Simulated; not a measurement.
# C₂H₄BrGaO₂: a spread of methods and bases, part 2 of 2

Gaussian basis; the settings change from run to run.

## Step 6: SPW92/cc-pVTZ

Set apart from the defaults: atoms shaken by 0.08 Å, density fitting with def2-universal-jkfit.

in.yaml reads:

```yaml
crystal:
  periodic: [false, false, false]
  atoms:
    - {symbol: C, position_ang: [0.223920, -1.659900, 0.505941]}
    - {symbol: C, position_ang: [-0.799759, -0.437503, 0.619138]}
    - {symbol: O, position_ang: [-1.622022, -0.428346, 1.289526]}
    - {symbol: Ga, position_ang: [-0.301151, 1.255698, -0.282118]}
    - {symbol: O, position_ang: [1.189682, 1.317236, -1.252651]}
    - {symbol: Br, position_ang: [-1.556984, 3.244135, -0.260755]}
    - {symbol: H, position_ang: [0.392874, -1.625445, -0.510836]}
    - {symbol: H, position_ang: [-0.027306, -2.327185, 1.029689]}
    - {symbol: H, position_ang: [1.121427, -1.256611, 0.707856]}
    - {symbol: H, position_ang: [1.320581, 2.126645, -1.901581]}
basis:
  gaussian: {orbitals: cc-pVTZ, fitting: {mean_field: def2-universal-jkfit}}
hamiltonian: {xc: {name: SPW92}}
```

Launch:

```sh
> dft run in.yaml --threads 4 --pin off --events-out ev --progress --plain --max-ram 10444MiB
```

What it wrote:

```text
Functional definition: SPW92
  name "SPW92"
  cite "Dirac, Proc. Camb. Phil. Soc. 26, 376 (1930) doi:10.1017/S0305004100016108"
  cite "Slater, Phys. Rev. 81, 385 (1951) doi:10.1103/PhysRev.81.385"
  cite "Perdew & Wang, Phys. Rev. B 45, 13244 (1992) doi:10.1103/PhysRevB.45.13244"
  exchange = slater_x
  correlation = pw_c
908 factors; integrals over basis functions are off by at most 8.7e-1 eV
mean field evaluation 1: about -128413.0036 eV, gradient 1.1e2 eV
mean field evaluation 2: about -128299.4481 eV, gradient 2.3e2 eV
mean field evaluation 4: about -128432.1094 eV, gradient 2.4e1 eV
mean field evaluation 8: about -128433.3514 eV, gradient 5.9e-1 eV
mean field evaluation 16: about -128433.3542 eV, gradient 4.4e-4 eV
mean field -128433.35415164 eV, -4719.8387098187 hartree, gradient 7.1e-5 eV, S^2 0.000000; 0 other end points of the search recorded, 0 dependent functions left out
reference -128433.35419240 eV, -4719.8387113164 hartree; 49, 49 occupied and 213, 213 virtual orbitals, 908 factors
Total energy: -128433.35419240 eV, -4719.8387113164 hartree
```

Run time: 1.9 s. Hardware: 4 threads of Arm Neoverse V1, shared host; peak memory 0.44 GiB.

## Step 7: MP2/def2-TZVPP

Options: a point charge of -1.00 e beside it, correlated electrons set to all, high accuracy, the search for lower states set to light.

in.yaml reads:

```yaml
crystal:
  periodic: [false, false, false]
  atoms:
    - {symbol: C, position_ang: [0.234329, -1.566912, 0.509370]}
    - {symbol: C, position_ang: [-0.728307, -0.426004, 0.642966]}
    - {symbol: O, position_ang: [-1.733414, -0.473822, 1.294452]}
    - {symbol: Ga, position_ang: [-0.264031, 1.287406, -0.361813]}
    - {symbol: O, position_ang: [1.202844, 1.326461, -1.373539]}
    - {symbol: Br, position_ang: [-1.529623, 3.192016, -0.278756]}
    - {symbol: H, position_ang: [0.356191, -1.817488, -0.548969]}
    - {symbol: H, position_ang: [-0.113852, -2.434360, 1.071963]}
    - {symbol: H, position_ang: [1.221139, -1.251349, 0.862866]}
    - {symbol: H, position_ang: [1.354724, 2.164042, -1.818540]}
basis:
  gaussian: {orbitals: def2-TZVPP, point_charges: [{charge: -1.00, position_ang: [5.011, 0.303, -0.374]}]}
hamiltonian: {xc: {name: HF}}
correlation: {method: mp2, electrons: all}
accuracy: high
scf: {lower_state_search: light}
```

Launched as before.

What it wrote:

```text
Functional definition: HF
  name "HF"
  cite "Fock, Z. Phys. 61, 126 (1930) doi:10.1007/BF01340294"
  parent pbe
  exchange = exact_x
  correlation = 0
4643 factors; integrals over basis functions are off by at most 2.9e-8 eV
mean field evaluation 1: about -128530.6818 eV, gradient 5.4e1 eV
mean field evaluation 2: about -128530.8675 eV, gradient 5.4e1 eV
mean field evaluation 4: about -128536.7609 eV, gradient 4.9e0 eV
mean field evaluation 8: about -128536.8795 eV, gradient 6.2e-1 eV
mean field evaluation 16: about -128536.8822 eV, gradient 5.2e-6 eV
mean field -128536.88222109 eV, -4723.6432961971 hartree, gradient 7.8e-8 eV, S^2 0.000000; 0 other end points of the search recorded, 0 dependent functions left out
reference -128536.88222109 eV, -4723.6432961971 hartree; 49, 49 occupied and 227, 227 virtual orbitals, 4643 factors
second order -43.32254267 eV of doubles, -0.00000000 eV of singles
Total energy: -128580.20476376 eV, -4725.2353702752 hartree
```

Run time: 31 s. Hardware: 4 threads of Arm Neoverse V1, shared host; peak memory 2.2 GiB.

## Step 8: revPBE0/cc-pVDZ

This run has unrestricted orbitals.

in.yaml, as its differences from that of step 7:

```diff
@@ -14,6 +14,4 @@
 basis:
-  gaussian: {orbitals: def2-TZVPP, point_charges: [{charge: -1.00, position_ang: [5.011, 0.303, -0.374]}]}
-hamiltonian: {xc: {name: HF}}
-correlation: {method: mp2, electrons: all}
-accuracy: high
-scf: {lower_state_search: light}
+  gaussian: {orbitals: cc-pVDZ}
+magnetization: {spin_polarized: true, initial_magnetization: 0}
+hamiltonian: {xc: {name: revPBE0}}
```

Launched as before.

What it wrote:

```text
Functional definition: revPBE0
  name "revPBE0"
  cite "Zhang & Yang, Phys. Rev. Lett. 80, 890 (1998) doi:10.1103/PhysRevLett.80.890"
  cite "Adamo & Barone, J. Chem. Phys. 110, 6158 (1999) doi:10.1063/1.478522"
  cite "Perdew, Burke & Ernzerhof, Phys. Rev. Lett. 77, 3865 (1996) doi:10.1103/PhysRevLett.77.3865"
  parameter a = 0.25
  parameter kappa = 1.245
  parameter beta = 0.06672455060314922
  exchange = (1 - a)*pbe_x(kappa = kappa, mu = beta*pi^2/3) + a*exact_x
  correlation = pbe_c(beta = beta)
1326 factors; integrals over basis functions are off by at most 1.1e-3 eV
mean field evaluation 1: about -128637.9883 eV, gradient 4.7e1 eV
mean field evaluation 2: about -128612.5654 eV, gradient 9.0e1 eV
mean field evaluation 4: about -128646.7261 eV, gradient 4.3e0 eV
mean field evaluation 8: about -128646.9185 eV, gradient 3.1e-1 eV
mean field evaluation 16: about -128646.9189 eV, gradient 2.1e-4 eV
mean field -128646.91893815 eV, -4727.6870709634 hartree, gradient 4.6e-5 eV, S^2 0.000000; 0 other end points of the search recorded, 0 dependent functions left out
reference -128646.91897488 eV, -4727.6870723131 hartree; 49, 49 occupied and 81, 81 virtual orbitals, 1326 factors
Total energy: -128646.91897488 eV, -4727.6870723131 hartree
```

Wall time 4.4 s (4 threads of Arm Neoverse V1, shared host); peak memory 0.56 GiB.

⟨S²⟩ 0.000.

## Step 9: B3LYP/def2-TZVPP

This run has a point charge of -1.00 e beside it, high accuracy.

in.yaml, as its differences from that of step 8:

```diff
@@ -14,4 +14,4 @@
 basis:
-  gaussian: {orbitals: cc-pVDZ}
-magnetization: {spin_polarized: true, initial_magnetization: 0}
-hamiltonian: {xc: {name: revPBE0}}
+  gaussian: {orbitals: def2-TZVPP, point_charges: [{charge: -1.00, position_ang: [4.670, 0.040, 0.685]}]}
+hamiltonian: {xc: {name: B3LYP}}
+accuracy: high
```

The command is unchanged.

What it wrote:

```text
Functional definition: B3LYP
  name "B3LYP"
  cite "Stephens, Devlin, Chabalowski & Frisch, J. Phys. Chem. 98, 11623 (1994) doi:10.1021/j100096a001"
  cite "Becke, Phys. Rev. A 38, 3098 (1988) doi:10.1103/PhysRevA.38.3098"
  cite "Lee, Yang & Parr, Phys. Rev. B 37, 785 (1988) doi:10.1103/PhysRevB.37.785"
  cite "Vosko, Wilk & Nusair, Can. J. Phys. 58, 1200 (1980) doi:10.1139/p80-159"
  parameter a0 = 0.2
  parameter ax = 0.72
  parameter ac = 0.81
  exchange = (1 - a0 - ax)*slater_x + ax*b88_x + a0*exact_x
  correlation = (1 - ac)*vwn_rpa_c + ac*lyp_c
4643 factors; integrals over basis functions are off by at most 2.9e-8 eV
mean field evaluation 1: about -128650.6128 eV, gradient 9.0e1 eV
mean field evaluation 2: about -128591.7082 eV, gradient 1.9e2 eV
mean field evaluation 4: about -128664.3791 eV, gradient 1.4e1 eV
mean field evaluation 8: about -128664.7461 eV, gradient 8.3e-1 eV
mean field evaluation 16: about -128664.8797 eV, gradient 5.8e-4 eV
mean field -128664.87969456 eV, -4728.3471165874 hartree, gradient 3.3e-8 eV, S^2 0.000000; 0 other end points of the search recorded, 0 dependent functions left out
reference -128664.87974043 eV, -4728.3471182730 hartree; 49, 49 occupied and 227, 227 virtual orbitals, 4643 factors
Total energy: -128664.87974043 eV, -4728.3471182730 hartree
```

Run time: 25 s. Hardware: 4 threads of Arm Neoverse V1, shared host; peak memory 2.3 GiB.

## Step 10: PBE0/def2-TZVPP

in.yaml, as its differences from that of step 9:

```diff
@@ -14,4 +14,3 @@
 basis:
-  gaussian: {orbitals: def2-TZVPP, point_charges: [{charge: -1.00, position_ang: [4.670, 0.040, 0.685]}]}
-hamiltonian: {xc: {name: B3LYP}}
-accuracy: high
+  gaussian: {orbitals: def2-TZVPP}
+hamiltonian: {xc: {name: PBE0}}
```

The command is unchanged.

What it wrote:

```text
Functional definition: PBE0
  name "PBE0"
  cite "Adamo & Barone, J. Chem. Phys. 110, 6158 (1999) doi:10.1063/1.478522"
  cite "Perdew, Burke & Ernzerhof, Phys. Rev. Lett. 77, 3865 (1996) doi:10.1103/PhysRevLett.77.3865"
  parent pbe
  parameter a = 0.25
  parameter kappa = 0.804
  parameter beta = 0.06672455060314922
  exchange = (1 - a)*pbe_x(kappa = kappa, mu = beta*pi^2/3) + a*exact_x
  correlation = pbe_c(beta = beta)
1724 factors; their error is unknown
mean field evaluation 1: about -128628.2660 eV, gradient 8.1e1 eV
mean field evaluation 2: about -128594.3556 eV, gradient 1.5e2 eV
mean field evaluation 4: about -128639.7555 eV, gradient 9.1e0 eV
mean field evaluation 8: about -128639.9222 eV, gradient 1.1e-1 eV
mean field evaluation 16: about -128640.5507 eV, gradient 8.4e-4 eV
mean field -128640.55069779 eV, -4727.4530424469 hartree, gradient 8.0e-5 eV, S^2 0.000000; 0 other end points of the search recorded, 0 dependent functions left out
reference -128640.55073021 eV, -4727.4530436380 hartree; 49, 49 occupied and 227, 227 virtual orbitals, 1724 factors
Total energy: -128640.55073021 eV, -4727.4530436380 hartree
```

Wall time 5.5 s (4 threads of Arm Neoverse V1, shared host); peak memory 0.85 GiB.

## Step 11: The runs in one table

```
                level  charge  multiplicity               geometry  functions  energy (eV)   time
     PBE0/def2-mTZVPP       0             1                 scaled        178  -128637.054  4.3 s
       B97/def2-mTZVP       0             1                relaxed        170  -128653.792    8 s
    r2SCANh/def2-TZVP       0             1                 shaken        244  -128657.793    8 s
B2GP-PLYP/def2-mTZVPP       0             1                relaxed        178  -128626.723   27 s
        SPW92/cc-pVTZ       0             1                 shaken        262  -128433.354  1.9 s
       MP2/def2-TZVPP       0             1  relaxed, point charge        276  -128580.205   31 s
      revPBE0/cc-pVDZ       0             1                relaxed        130  -128646.919  4.4 s
     B3LYP/def2-TZVPP       0             1  relaxed, point charge        276  -128664.880   25 s
      PBE0/def2-TZVPP       0             1                relaxed        276  -128640.551  5.5 s
```

## Step 12: Summary of results

This closing draws on all 2 parts.

| quantity | value |
| --- | --- |
| runs | 9 |
| quickest | SPW92/cc-pVTZ, 1.9 s |
| slowest | MP2/def2-TZVPP, 31 s |
| spread of total energies, same state and geometry | 27.1 eV |
| dipole, same state and geometry | 2.57 to 2.58 D |

**Reading.** MP2/def2-TZVPP took 16 times as long as SPW92/cc-pVTZ. The jobs differ in tasks and options as well as level. The totals spread over 27 eV; they can't be compared across methods or bases. At the PBE0-D4/def2-TZVP geometry and in the same state, the sound runs without point charges leave forces up to 0.84 eV/Å (B2GP-PLYP/def2-mTZVPP), against 9.0 eV/Å where the atoms were moved.
